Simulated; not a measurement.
Crystal: TiTeS.

```
Te Ti S
1.0
     3.60350    0.00000    0.00000
    -1.80175    3.12072    0.00000
     0.00000    0.00000    6.52559
Te Ti S
1 1 1
Direct
  0.00000 0.00000 0.74701
  0.33333 0.66667 0.03327
  0.66667 0.33333 0.21972
```

The cell comes from a database or a generator and needn't be the stable form of this composition.

| Property | Result |
| --- | --- |
| Program | unnamed code |
| Task | relaxation of cell and atoms |
| Functional | revPBE |
| Potentials or basis | built-in PAW |
| Cutoff | 420 eV (not typed: the program's choice for these potentials) |
| k mesh | 9 × 9 × 4 |
| Occupations | fermi-dirac, width 0.05 eV |
| Spin | no spin polarisation |

At the start: volume 24.46 Å³/atom.

Q: Where does the relaxation end?

A: It ends after 20 steps and the volume is 33.61 Å³/atom (+37.4 %); space group P3m1 (No. 156, to 0.05 Å).

Step by step:
| step | energy change (eV) | largest force (eV/Å) | volume (Å³) |
| --- | --- | --- | --- |
| 1 | 0.0000 | 0.2135 | 73.38 |
| 2 | -0.0317 | 0.1808 | 78.21 |
| 3 | -0.0497 | 0.0442 | 81.99 |
| 4 | -0.0588 | 0.0128 | 84.39 |
| 5 | -0.0590 | 0.0199 | 85.20 |
| 6 | -0.0590 | 0.0058 | 85.09 |
| 7 | -0.0662 | 0.0055 | 85.09 |
| 8 | -0.0707 | 0.0047 | 87.13 |
| 9 | -0.0755 | 0.0380 | 90.83 |
| 10 | -0.0766 | 0.0093 | 92.40 |
| 11 | -0.0764 | 0.0348 | 94.78 |
| 12 | -0.0767 | 0.0178 | 94.00 |
| 13 | -0.0768 | 0.0002 | 94.00 |
| 14 | -0.0789 | 0.0002 | 94.00 |
| 15 | -0.0795 | 0.0024 | 95.33 |
| 16 | -0.0801 | 0.0382 | 99.06 |
| 17 | -0.0801 | 0.0103 | 100.50 |
| 18 | -0.0801 | 0.0028 | 100.68 |
| 19 | -0.0801 | 0.0009 | 100.83 |
| 20 | -0.0808 | 0.0007 | 100.83 |

Final structure:
```
Te Ti S
1.0
     3.63005    0.00000    0.00000
    -1.81503    3.14372    0.00000
     0.00000    0.00000    8.83563
Te Ti S
1 1 1
Direct
  0.00000 0.00000 0.81101
  0.33333 0.66667 0.02589
  0.66667 0.33333 0.16310
```

Caveat: the volume moved by over 15 %; the plane-wave basis is chosen anew once the cell has moved, so the energies of steps on either side of that aren't comparable; this functional lacks dispersion, which binds the layers, so the pressure and a relaxed spacing across them are unreliable, and here the layers came unbound; the PAW data sets come from PBE, with cores solved anew for the run's functional, which leaves a small shift of forces and pressure.

Run time: the revPBE cell relaxation behind this (3 atoms in its input) needed 1.7 min on 2 threads of Arm Neoverse V1, with a peak memory of 0.44 GiB. Command: `dft run input.yaml --threads 2 --pin off --max-ram 5632MiB --backend cpu --events-out ev --progress --plain --runs-dir out`. The host was shared, and the program was a development build.
